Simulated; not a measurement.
# SrCrO3 (Pm-3m): seeking the equilibrium cell, part 2 of 2

Aim: the volume at which the pressure of SrCrO3 (Pm-3m) vanishes.

DFT PBE, scalar-relativistic, plane waves, PAW. The steps go on from the part before.

## (4) Volume adjusted, run 3

input.yaml reads:

```yaml
crystal:
  lattice:
    - [3.8435420539, 0.0, 0.0]
    - [0.0, 3.8435420539, 0.0]
    - [0.0, 0.0, 3.8435420539]
  atoms:
    - { symbol: Sr, position: [0.5, 0.5, 0.5] }
    - { symbol: Cr, position: [0.0, 0.0, 0.0], spin: 1.74 }
    - { symbol: O, position: [0.5, 0.0, 0.0] }
    - { symbol: O, position: [0.0, 0.5, 0.0] }
    - { symbol: O, position: [0.0, 0.0, 0.5] }
basis:
  ecutwfc: 420
  ecutrho_ratio: 4
kpoints:
  mp_grid: { grid: [8, 8, 8] }
hamiltonian:
  xc: pbe
scf:
  occupations: { method: gaussian, width: 0.05 }
output:
  forces: true
  stress: true
  eigenvalues: true
  populations: true
magnetization:
  spin_polarized: true
```

Launch:

```console
> dft run input.yaml --threads 4 --pin off --max-ram 10240MiB --backend cpu --events-out ev --progress --plain --runs-dir out
```

Output:

```text
Warning: RAYON_NUM_THREADS=4 ignored (pool sized by the plan → 4); use --threads N
Engine: dft, x86_64-unknown-linux-gnu
Pseudopotentials: kind: paw
Pseudopotential: Sr, paw, valence charge 10, recommended cutoff 420 eV (normal), Sr.paw
Pseudopotential: Cr, paw, valence charge 14, recommended cutoff 420 eV (normal), Cr.paw
Pseudopotential: O, paw, valence charge 6, recommended cutoff 420 eV (normal), O.paw
Functional definition: PBE
  parameter kappa = 0.804
  parameter beta = 0.06672455060314922
  exchange = pbe_x(kappa = kappa, mu = beta*pi^2/3)
  correlation = pbe_c(beta = beta)
Crystal: 5 atoms, lattice volume = 56.780 Å³
Basis set: ecut = 420 eV, 1141 PW (Γ), exchange–correlation on 54×54×54 points (8 copies of the dense FFT grid, shifted against one another)
Bands: 27, of which v1, the nominal top of the filled ones, is band 21 counted from 1 (20 counted from 0)
Symmetry: 48 space group operations
Space group: Pm-3m (ITA 221), of the structure as read, at distance tolerance 3.8e-5 Å
Magnetic group: BNS 221.92 (UNI 1594), of the structure as read, at distance tolerance 3.8e-5 Å
k-points: 35 of 512
Non-local potential: Sr, projectors of the file, l = 0: 3, l = 1: 2, l = 2: 2
Non-local potential: Cr, projectors of the file, l = 0: 3, l = 1: 2, l = 2: 3, l = 3: 1
Non-local potential: O, projectors of the file, l = 0: 2, l = 1: 2, l = 2: 1
PAW form: soft (Blöchl's): semilocal exchange-correlation on the pseudo side does not see the compensation charge
PAW one-centre angular grid: Sr, 110 points (default); XC on 64 Gauss nodes
PAW one-centre angular grid: Cr, 590 points (default); XC on 64 Gauss nodes
PAW one-centre angular grid: O, 110 points (default); XC on 64 Gauss nodes
Initial density: superposition of atomic densities (chi_scale 0.1, normalization cell, long waves kept (reshape's long-wave potential 0.00 eV rms))
Starting moments: Σ|m| = 1.74 μB on 1 of 5 sites
Initial wavefunctions: pseudopotential atomic-orbital guess
Functional: x = pbe(κ = 0.804, μ = 0.2195149727645171), c = pbe(β = 0.06672455060314922)
SCF iter   1: F=—  HF=-8629.952549 eV  |F-HF|=—  |Δ(HF+E_count)|=         —  Δρ=4.68e-2 (↑4.68e-2 ↓4.17e-2)  dr2=5.31e0  dr2_m=5.97e-2  M=1.498 μB ∫|m|=1.561 μB  β_m=0.30  ethr=3.10e-3  ⟨swp⟩=7.2  Hψ=9007  notcnv=0
Mixer restart at iter 1: flushing history
preconditioner: auto → Kerker (q_TF=auto, 2.595 Å⁻¹)  [metal: Δε(μ)=0.016 eV  Ē_g=12.694 eV  σ=0.050 eV  W_gap=0.17  n_scr=18 (ndim 8)  ℏωp=27.9 eV  f_vac=0.000  D(μ)=4.91/eV (n_scr^D=56)]
spin=Collinear: Kerker preconditioning applied to the charge; magnetization (m = ρ↑ − ρ↓) channel mixes plain (no charge-response kernel on spin).
SCF iter   2: F=—  HF=-8629.407235 eV  |F-HF|=—  |Δ(HF+E_count)|=   5.45e-1  Δρ=3.99e-2 (↑2.41e-2 ↓3.99e-2)  dr2=2.30e0  dr2_m=2.09e-1  M=1.911 μB ∫|m|=1.967 μB  β_m=0.50  ethr=3.10e-3  ⟨swp⟩=2.2  Hψ=4083  notcnv=0  defer=92
SCF iter   3: F=—  HF=-8628.866031 eV  |F-HF|=—  |Δ(HF+E_count)|=   5.41e-1  Δρ=1.41e-2 (↑1.22e-2 ↓1.41e-2)  dr2=4.78e-1  dr2_m=3.31e-2  M=2.000 μB ∫|m|=2.071 μB  β_m=0.60  ethr=3.10e-3  ⟨swp⟩=3.0  Hψ=3437  notcnv=0  defer=101
SCF iter   4: F=—  HF=-8628.696931 eV  |F-HF|=—  |Δ(HF+E_count)|=   1.69e-1  Δρ=5.02e-3 (↑4.29e-3 ↓5.02e-3)  dr2=6.14e-2  dr2_m=8.42e-4  M=2.000 μB ∫|m|=2.078 μB  β_m=0.80  ethr=1.14e-3  ⟨swp⟩=3.3  Hψ=3518  notcnv=0  defer=81
SCF iter   5: F=—  HF=-8628.713169 eV  |F-HF|=—  |Δ(HF+E_count)|=   1.62e-2  Δρ=2.65e-3 (↑2.65e-3 ↓2.16e-3)  dr2=9.80e-3  dr2_m=1.09e-4  M=2.000 μB ∫|m|=2.076 μB  β_m=0.80  ethr=1.46e-4  ⟨swp⟩=2.4  Hψ=3296  notcnv=0  defer=79
SCF iter   6: F=—  HF=-8628.710682 eV  |F-HF|=—  |Δ(HF+E_count)|=   2.49e-3  Δρ=6.42e-4 (↑6.42e-4 ↓6.03e-4)  dr2=7.82e-4  dr2_m=5.36e-5  M=2.000 μB ∫|m|=2.074 μB  β_m=0.90  ethr=2.33e-5  ⟨swp⟩=2.2  Hψ=3212  notcnv=0  defer=79
SCF iter   7: F=—  HF=-8628.710849 eV  |F-HF|=—  |Δ(HF+E_count)|=   1.67e-4  Δρ=5.45e-4 (↑5.45e-4 ↓4.92e-4)  dr2=5.34e-4  dr2_m=1.32e-6  M=2.000 μB ∫|m|=2.074 μB  β_m=0.95  ethr=1.86e-6  ⟨swp⟩=2.0  Hψ=3314  notcnv=0  defer=80
SCF iter   8: F=—  HF=-8628.710864 eV  |F-HF|=—  |Δ(HF+E_count)|=   1.51e-5  Δρ=2.89e-4 (↑1.59e-4 ↓2.89e-4)  dr2=3.04e-5  dr2_m=2.06e-5  M=2.000 μB ∫|m|=2.074 μB  β_m=0.88  ethr=1.27e-6  ⟨swp⟩=2.0  Hψ=3106  notcnv=0  defer=80
SCF iter   9: F=—  HF=-8628.710340 eV  |F-HF|=—  |Δ(HF+E_count)|=   5.24e-4  Δρ=8.90e-5 (↑6.73e-5 ↓8.90e-5)  dr2=8.11e-7  dr2_m=2.78e-6  M=2.000 μB ∫|m|=2.074 μB  β_m=0.94  ethr=7.25e-8  ⟨swp⟩=2.0  Hψ=3347  notcnv=0  defer=80
SCF iter  10: F=—  HF=-8628.710341 eV  |F-HF|=—  |Δ(HF+E_count)|=   6.89e-7  Δρ=2.69e-5 (↑2.69e-5 ↓8.00e-6)  dr2=6.31e-7  dr2_m=7.97e-8  M=2.000 μB ∫|m|=2.075 μB  β_m=0.97  ethr=1.93e-9  ⟨swp⟩=2.0  Hψ=3324  notcnv=0  defer=80
SCF iter  11: F=—  HF=-8628.710341 eV  |F-HF|=—  |Δ(HF+E_count)|=   1.00e-7  Δρ=3.15e-6 (↑3.13e-6 ↓3.15e-6)  dr2=6.99e-9  dr2_m=1.63e-9  M=2.000 μB ∫|m|=2.075 μB  β_m=0.98  ethr=1.50e-9  ⟨swp⟩=2.5  Hψ=2886  notcnv=0  defer=80
SCF iter  12: F=-8628.710341 eV  HF=-8628.710341 eV  |F-HF|=1.97e-9  |Δ(HF+E_count)|=   5.65e-9  Δρ=1.36e-6 (↑9.07e-7 ↓1.36e-6)  dr2=2.80e-9  dr2_m=4.06e-11  M=2.000 μB ∫|m|=2.075 μB  ethr=1.66e-11  ⟨swp⟩=5.9  Hψ=6915  notcnv=0
SCF 1 converged in 12 iterations: F = -8628.710341 eV  dr2 = 2.80e-9
SCF converged after 12 iterations
Magnetization: 2.0000 μB (22.0000 up, 20.0000 down)
Absolute magnetization: 2.0816 μB (∫|ρ↑−ρ↓|, with the PAW one-centre terms)
Spin contamination: 0.0356 ħ² per cell (⟨S²⟩ above its minimum at these occupations)
Per-site moments (μB) at R_I (Å): [(0.0022916680769207447, 1.1210902931614488), (1.5827594599063097, 0.792730548616875), (0.02386169991327194, 0.792730548616875), (0.023861699913271906, 0.792730548616875), (0.023861699913271854, 0.792730548616875)]
Free energy (F): -8628.710341 eV
Harris-Foulkes:  -8628.710341 eV  (|F-HF|=1.97e-9)
Internal energy: -8628.705696 eV  (E = F + TS)
E sigma→0 (E₀):  -8628.708018 eV
Entropy (-TS):   -0.004644 eV (-0.929 meV/atom)
Fermi energy:    11.490053 eV
--- Per-component energies (eV) ---
  E_band       = -265.157872
  E_kinetic    = 1112.485422
  E_local      = -3165.914271  (includes V_loc(G=0)·N_el)
  E_nonlocal   = 422.326857
  E_hartree    = 1185.814211
  E_xc         = -535.836262
  E_vxc        = -624.711857  (∫ρ·V_xc dr)
  E_paw        = -4360.654069  (= ΣΔE_a)
  E_vpaw       = -380.979232  (= ΣTr[D̂ρ^β])
  E_aug_tail   = 0.008020  (compensation charges beyond the density's cutoff)
  E_ewald      = -3286.935606
  E_smearing   = -0.004644  (= −TS)
  E_closure    = 0.000000  (closes the sum)
  Σ components = -8628.710341   (vs F -8628.710341, Δ=0.00e0)
--- Forces (eV/Å), atoms counted from 1 ---
  atom   1  Sr     0.00000000     0.00000000     0.00000000
  atom   2  Cr    -0.00000000     0.00000000     0.00000000
  atom   3  O      0.00000000    -0.00000000     0.00000000
  atom   4  O      0.00000000     0.00000000     0.00000000
  atom   5  O      0.00000000    -0.00000000     0.00000000
  max |Σ_I F_I| component: 4.42e-29 eV/Å
--- Stress (GPa, compression-positive) ---
       -0.002548       0.000000       0.000000
        0.000000      -0.002548       0.000000
        0.000000       0.000000      -0.002548
  P = ⅓ Tr σ = -0.0025 GPa (-0.025 kbar)
--- Band table (eV; the first three rows and the last of 70) ---
  k-point 0 ↑: bands = ["-62.2185", "-33.5237", "-33.5237", "-33.5237", "-22.0550", "-7.5037", "-6.1894", "-6.1894", "-4.0662", "-4.0662", "-4.0662", "6.8864", "6.8864", "6.8864", "9.1296", "9.1296", "9.1296", "9.5164", "9.5164", "9.5164", "9.9285", "9.9285", "9.9285", "11.8498", "11.8498", "16.0328", "16.0328"]
  k-point 1 ↑: bands = ["-62.2185", "-33.5253", "-33.5235", "-33.5235", "-22.0505", "-7.5013", "-6.2315", "-6.1830", "-4.0568", "-4.0568", "-3.9616", "6.6325", "6.8779", "6.8779", "8.6093", "8.6093", "8.9896", "9.3634", "9.5250", "9.6319", "9.6319", "10.3209", "10.3209", "11.8520", "12.4594", "16.2986", "16.3172"]
  k-point 2 ↑: bands = ["-62.2185", "-33.5294", "-33.5233", "-33.5233", "-22.0397", "-7.5252", "-6.2685", "-6.1675", "-4.0337", "-4.0337", "-3.7402", "6.0469", "6.8649", "6.8649", "7.9967", "7.9967", "8.5497", "8.6813", "9.5457", "9.5621", "9.5621", "10.9714", "10.9714", "11.8561", "13.3670", "17.0001", "17.0044"]
  k-point 34 ↓: bands = ["-60.1747", "-31.5473", "-31.5473", "-31.5473", "-21.9758", "-6.0928", "-6.0928", "-6.0928", "-4.3695", "-4.3695", "-4.3695", "4.8496", "5.8576", "5.8576", "6.6753", "6.6753", "6.6753", "10.4315", "10.4315", "10.4315", "13.8800", "13.8800", "13.8800", "16.9605", "16.9605", "17.7006", "17.7006"]
--- Löwdin populations: 5 sites ---
  site symbol       q [e]    m [muB]
     0     Sr      8.2486     0.0134
     1     Cr     12.8475     1.8311
     2      O      6.8511     0.0369
     3      O      6.8511     0.0369
     4      O      6.8511     0.0369
  spilling = 0.008346 (of n_electrons = 42.000000)
```

Wall time 16 s (4 threads of Intel Xeon at 2.50GHz (Skylake/Cascade Lake), shared host); peak memory 0.45 GiB.

Read off: volume 11.356 Å³/atom, pressure 0.00 GPa, no gap, moments in the atoms' spheres Cr 1.58 μB.

## (5) The runs together

| run | functional | volume (Å³/atom) | pressure (GPa) | energy from the first of its functional (meV/atom) | k mesh |
| --- | --- | --- | --- | --- | --- |
| 1 | PBE | 11.802 | -6.16 | 0.0 | 8×8×8 |
| 2 | PBE | 11.317 | 0.60 | -8.9 | 8×8×8 |
| 3 | PBE | 11.356 | 0.00 | -8.9 | 8×8×8 |

## (6) Outcome

This closing draws on all 2 parts. Changes of volume or cell count from the first structure of part 1.

| quantity | value |
| --- | --- |
| volume | 11.356 Å³/atom |
| pressure | 0.00 GPa |
| conventional cell | a = 3.844 Å, b = 3.844 Å, c = 3.844 Å, α = 90.00°, β = 90.00°, γ = 90.00° |
| gap on the mesh | none (metal) |
| moments in the spheres | Cr 1.58 μB |

In words: The volume went from 11.80 to 11.36 Å³/atom (-3.8 %), where 0.00 GPa is left. Only the order of the starting moments is followed; others weren't tried in this session.
